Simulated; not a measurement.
**TaN: stress in a strained cell**

TaN is deformed so: zz strain of -2 %. What stress and forces result, by LAPW, PAW and all-electron datasets made for the crystal?

Computed with an electronic-structure code (DFT PBE, scalar-relativistic, unless a step's input says otherwise).

**1. The structure to begin with**

It takes space group P-6m2 (No. 187, hexagonal). The conventional cell has a = 2.938 Å, b = 2.938 Å, c = 2.883 Å, α = 90.00°, β = 90.00°, γ = 120.00°. Ta (site symmetry -6m2) has 6 N at 2.23 Å as nearest neighbours. N (site symmetry -6m2) has 6 Ta at 2.23 Å as nearest neighbours.

Structure file:

```cif
data_structure
_symmetry_space_group_name_H-M 'P 1'
_symmetry_Int_Tables_number 1
_cell_length_a 2.9380
_cell_length_b 2.9380
_cell_length_c 2.8830
_cell_angle_alpha 90.000
_cell_angle_beta 90.000
_cell_angle_gamma 120.000
_cell_volume 21.55
loop_
_atom_site_label
_atom_site_type_symbol
_atom_site_fract_x
_atom_site_fract_y
_atom_site_fract_z
_atom_site_occupancy
Ta1 Ta 0.33333 0.66667 0.50000 1
N1 N 0.00000 0.00000 0.00000 1
```

Atoms are numbered in the order of the input: Ta1, N2.

**2. After the deformation**

Space group P-6m2 before, P-6m2 after.

**3. Full-potential LAPW**

input.yaml

```yaml
crystal:
  lattice:
    - [2.9379988584, 0.0, 0.0]
    - [-1.4689994292, 2.5443816477, 0.0]
    - [0.0, 0.0, 2.82534]
  atoms:
    - { symbol: Ta, position: [0.3333333333, 0.6666666667, 0.5] }
    - { symbol: "N", position: [0.0, 0.0, 0.0] }
kpoints:
  mp_grid: { grid: [12, 12, 10] }
  band_path:
    path:
      - [0.0, 0.0, 0.0]
      - [0.5, 0.0, 0.0]
      - [0.3333333333, 0.3333333333, 0.0]
      - [0.0, 0.0, 0.0]
      - [0.0, 0.0, 0.5]
      - [0.5, 0.0, 0.5]
      - [0.3333333333, 0.3333333333, 0.5]
      - [0.0, 0.0, 0.5]
      - [0.5, 0.0, 0.5]
    npoints: 5
scf:
  occupations: { method: fermi_dirac, width: 0.02 }
hamiltonian:
  xc: pbe
  pseudopotentials: { kind: all_electron, lapw: { basis_error: 0.0005 } }
output:
  forces: true
  stress: true
  eigenvalues: true
```

Launch:

```
$ dft run input.yaml --threads 1 --pin off --max-ram 3072MiB --backend cpu --events-out ev --progress --plain --runs-dir out
```

The log of the run (excerpt; [...] marks lines left out):

```text
LAPW: plane waves up to 10.057 Å⁻¹, error target 5.0e-4 eV per atom; small_component_spin mean_spin; N in spheres of 0.937 Å, 7 of its electrons in bands, Dirac shells []; Ta in spheres of 1.271 Å, 43 of its electrons in bands, Dirac shells []
[...]
Pseudopotentials: kind: all_electron
Pseudopotential: Ta, LAPW, valence charge 43, Koelling and Harmon's equation, gaussian nucleus
Pseudopotential: N, LAPW, valence charge 7, Koelling and Harmon's equation, gaussian nucleus
Functional definition: PBE
[...]
Crystal: 2 atoms, lattice volume = 21.121 Å³
Basis set: ecut = 385.3550705832022 eV, 381 PW (Γ), exchange–correlation at level 2
Bands: 30, of which v1, the nominal top of the filled ones, is band 25 counted from 1 (24 counted from 0)
Symmetry: 12 space group operations
Space group: P-6m2 (ITA 187), of the structure as read, at distance tolerance 2.8e-5 Å
k-points: 114 of 1440 (time reversal used)
[...]
SCF iter   1: F=—  HF=-426062.824377 eV  |F-HF|=—  |Δ(HF+E_count)|=         —  Δρ=1.19e-1  dr2=3.32e0  ethr=6.65e-3  ⟨swp⟩=2.0  Hψ=21788  notcnv=0
[...]
the basis was enlarged: its passes take 2.6 MiB over the memory plan, 1 of 1 planned eigensolver slots
[...]
SCF iter   8: F=-426061.459694 eV  HF=-426061.459694 eV  |F-HF|=1.26e-8  |Δ(HF+E_count)|=   2.08e-7  Δρ=8.37e-6  dr2=1.37e-8  ethr=1.51e-9  ⟨swp⟩=2.6  Hψ=10388  notcnv=0
[...]
NSCF: frozen V_eff on 41 k-points
SCF converged after 8 iterations
Free energy (F): -426061.459694 eV
[...]
E sigma→0 (E₀):  -426061.459665 eV
Entropy (-TS):   -0.000060 eV (-0.030 meV/atom)
Fermi energy:    26.089443 eV
[...]
--- Forces (eV/Å), atoms counted from 1 ---
  atom   1  Ta    -0.00000000     0.00000000     0.00000000
  atom   2  N      0.00000000     0.00000000     0.00000000
[...]
--- Stress (GPa, compression-positive) ---
        7.815936       0.000000       0.000000
        0.000000       7.815936       0.000000
        0.000000       0.000000      23.394769
  P = ⅓ Tr σ = 13.0089 GPa (130.089 kbar)
--- Band table (eV; the first three rows and the last of 114) ---
[...]
```

Run time: 47 s. Hardware: 1 thread of Intel Xeon Platinum 8375C at 2.90GHz (Ice Lake), shared host; peak memory 0.51 GiB.

This run gives: pressure 13.01 GPa; no gap.

**4. PAW with frozen cores**

input.yaml

```yaml
crystal:
  lattice:
    - [2.9379988584, 0.0, 0.0]
    - [-1.4689994292, 2.5443816477, 0.0]
    - [0.0, 0.0, 2.82534]
  atoms:
    - { symbol: Ta, position: [0.3333333333, 0.6666666667, 0.5] }
    - { symbol: "N", position: [0.0, 0.0, 0.0] }
kpoints:
  mp_grid: { grid: [12, 12, 10] }
scf:
  occupations: { method: fermi_dirac, width: 0.02 }
hamiltonian:
  xc: pbe
  pseudopotentials: { kind: paw }
output:
  forces: true
  stress: true
  eigenvalues: true
  efg: { contact_densities: true }
```

Launch:

```
$ dft run input.yaml --threads 1 --pin off --max-ram 3072MiB --backend cpu --events-out ev --progress --plain --runs-dir out
```

The log of the run (excerpt; [...] marks lines left out):

```text
Ta: output.efg is read without spin–orbit coupling, which moves field gradients at and beside such atoms by some per cent and up to a factor of two; PAW files take it under magnetization.noncollinear and magnetization.spin_orbit
[...]
Pseudopotentials: kind: paw
Pseudopotential: Ta, paw, valence charge 13, recommended cutoff 420 eV (normal)
Pseudopotential: N, paw, valence charge 5, recommended cutoff 420 eV (normal)
[... 1 set-up line as earlier in the session ...]
[...]
Crystal: 2 atoms, lattice volume = 21.121 Å³
Basis set: ecut = 420 eV, 405 PW (Γ), exchange–correlation on 40×40×40 points (8 copies of the dense FFT grid, shifted against one another)
Bands: 13, of which v1, the nominal top of the filled ones, is band 9 counted from 1 (8 counted from 0)
[... 2 set-up lines as earlier in the session ...]
[...]
--- Forces (eV/Å), atoms counted from 1 ---
  atom   1  Ta    -0.00000000     0.00000000     0.00000000
  atom   2  N      0.00000000     0.00000000     0.00000000
[...]
--- Stress (GPa, compression-positive) ---
        7.713144       0.000000       0.000000
        0.000000       7.713144       0.000000
        0.000000       0.000000      23.330891
  P = ⅓ Tr σ = 12.9191 GPa (129.191 kbar)
--- PAW observables at the nuclei: V_zz in 10²¹ V/m², potentials from the cell's mean, atoms counted from 1 ---
  atom   1  Ta V_zz =    +3.561770   η = 0.0000   by run symmetry: allowed
            electrostatic potential = -14501.857072 V   contact ρ = 8154448.180578 e/Å³
  atom   2  N  V_zz =    -0.278414   η = 0.0000   by run symmetry: allowed
            electrostatic potential = -530.022471 V   contact ρ = 1413.960258 e/Å³
--- Band table (eV; the first three rows and the last of 114) ---
  k-point 0: bands = ["-47.6765", "-13.9707", "-13.7832", "-13.7832", "2.7660", "15.8799", "15.8799", "16.4515", "17.8662", "22.8853", "24.4903", "24.4903", "24.8866"]
[...]
```

It took 4.3 s on 1 thread of Intel Xeon Platinum 8375C at 2.90GHz (Ice Lake), shared host; peak memory 0.4 GiB.

Result: pressure 12.92 GPa; no gap; Vzz Ta1 3.56 (η = 0.00), N2 -0.28 (η = 0.00) (10²¹ V/m²).

**5. All-electron PAW on datasets made for the crystal**

input.yaml: that of step 4 with these lines changed.

```diff
@@ -14,3 +14,3 @@
   xc: pbe
-  pseudopotentials: { kind: paw }
+  pseudopotentials: { kind: all_electron, datasets: crystal }
 output:
```

Launch:

```
$ dft run input.yaml --threads 1 --pin off --max-ram 3072MiB --backend cpu --events-out ev --progress --plain --runs-dir out
```

The log of the run (excerpt; [...] marks lines left out):

```text
[...]
band count auto-derived: 22 (N_el = 32.0; filled up to band 16; 20 by the electrons, moments and atoms)
Ta: output.efg is read without spin–orbit coupling, which moves field gradients at and beside such atoms by some per cent and up to a factor of two; PAW files take it under magnetization.noncollinear and magnetization.spin_orbit
[...]
[... 1 set-up line as earlier in the session ...]
Pseudopotential: Ta, paw, valence charge 27, recommended cutoff 480 eV (normal), Koelling and Harmon's equation, gaussian nucleus
Pseudopotential: N, paw, valence charge 5, recommended cutoff 480 eV (normal), Koelling and Harmon's equation, gaussian nucleus
[... 1 set-up line as earlier in the session ...]
[...]
Crystal: 2 atoms, lattice volume = 21.121 Å³
Basis set: ecut = 480 eV, 515 PW (Γ), exchange–correlation on 48×48×48 points (8 copies of the dense FFT grid, shifted against one another)
[...]
  atom   1  Ta    -0.00000000     0.00000000     0.00000000
  atom   2  N     -0.00000000     0.00000000     0.00000000
[...]
--- Stress (GPa, compression-positive) ---
        7.815387       0.000000       0.000000
        0.000000       7.815387       0.000000
        0.000000       0.000000      23.393911
  P = ⅓ Tr σ = 13.0082 GPa (130.082 kbar)
--- PAW observables at the nuclei: V_zz in 10²¹ V/m², potentials from the cell's mean, atoms counted from 1 ---
  atom   1  Ta V_zz =    +4.191224   η = 0.0000   by run symmetry: allowed
            electrostatic potential = -14501.573014 V   contact ρ = 8150587.576072 e/Å³
  atom   2  N  V_zz =    -0.287957   η = 0.0000   by run symmetry: allowed
            electrostatic potential = -530.064520 V   contact ρ = 1414.224074 e/Å³
--- Band table (eV; the first three rows and the last of 114) ---
  k-point 0: bands = ["-42.3880", "-8.6756", "-8.4941", "-8.4941", "5.8785", "5.9066", "5.9066", "5.9088", "5.9088", "5.9309", "5.9958", "8.1151", "21.1981", "21.1981", "21.7683", "23.1891", "28.2026", "29.7998", "29.7998", "30.1986"]
[...]
```

Run time: 30 s. Hardware: 1 thread of Intel Xeon Platinum 8375C at 2.90GHz (Ice Lake), shared host; peak memory 0.77 GiB.

Result: pressure 13.01 GPa; no gap; Vzz Ta1 4.19 (η = 0.00), N2 -0.29 (η = 0.00) (10²¹ V/m²).

**6. Stress and forces compared**

Stress (GPa, compression positive):

```csv
method,xx,yy,zz,yz,xz,xy
LAPW,7.82,7.82,23.39,0.00,0.00,0.00
PAW,7.71,7.71,23.33,0.00,0.00,0.00
crystal datasets,7.82,7.82,23.39,0.00,0.00,0.00
```

| method | pressure (GPa) | Vzz Ta1 (10²¹ V/m²) | Vzz N2 (10²¹ V/m²) | SCF cycles, all passes |
| --- | --- | --- | --- | --- |
| LAPW | 13.01 | – | – | 8 |
| PAW | 12.92 | 3.56 | -0.28 | 6 |
| crystal datasets | 13.01 | 4.19 | -0.29 | 9 |

**7. Outcome**

| quantity | value |
| --- | --- |
| pressure | LAPW 13.01, PAW 12.92, crystal datasets 13.01 GPa |
| largest shear or deviatoric stress (LAPW) | 10.39 GPa |

What this shows: The largest part of the stress beyond the pressure is 10.39 GPa in size, in the zz component; the atoms are carried along and not relaxed. No run of the undeformed cell stands beside it, so the pressure holds what the given cell had before the change. PAW: stress within 0.10 GPa of LAPW. Crystal datasets: stress within 0.01 GPa of LAPW. Spin-orbit coupling is left out, though the cell holds Ta; in elements this heavy it can shift bands and gaps by tenths of an eV.
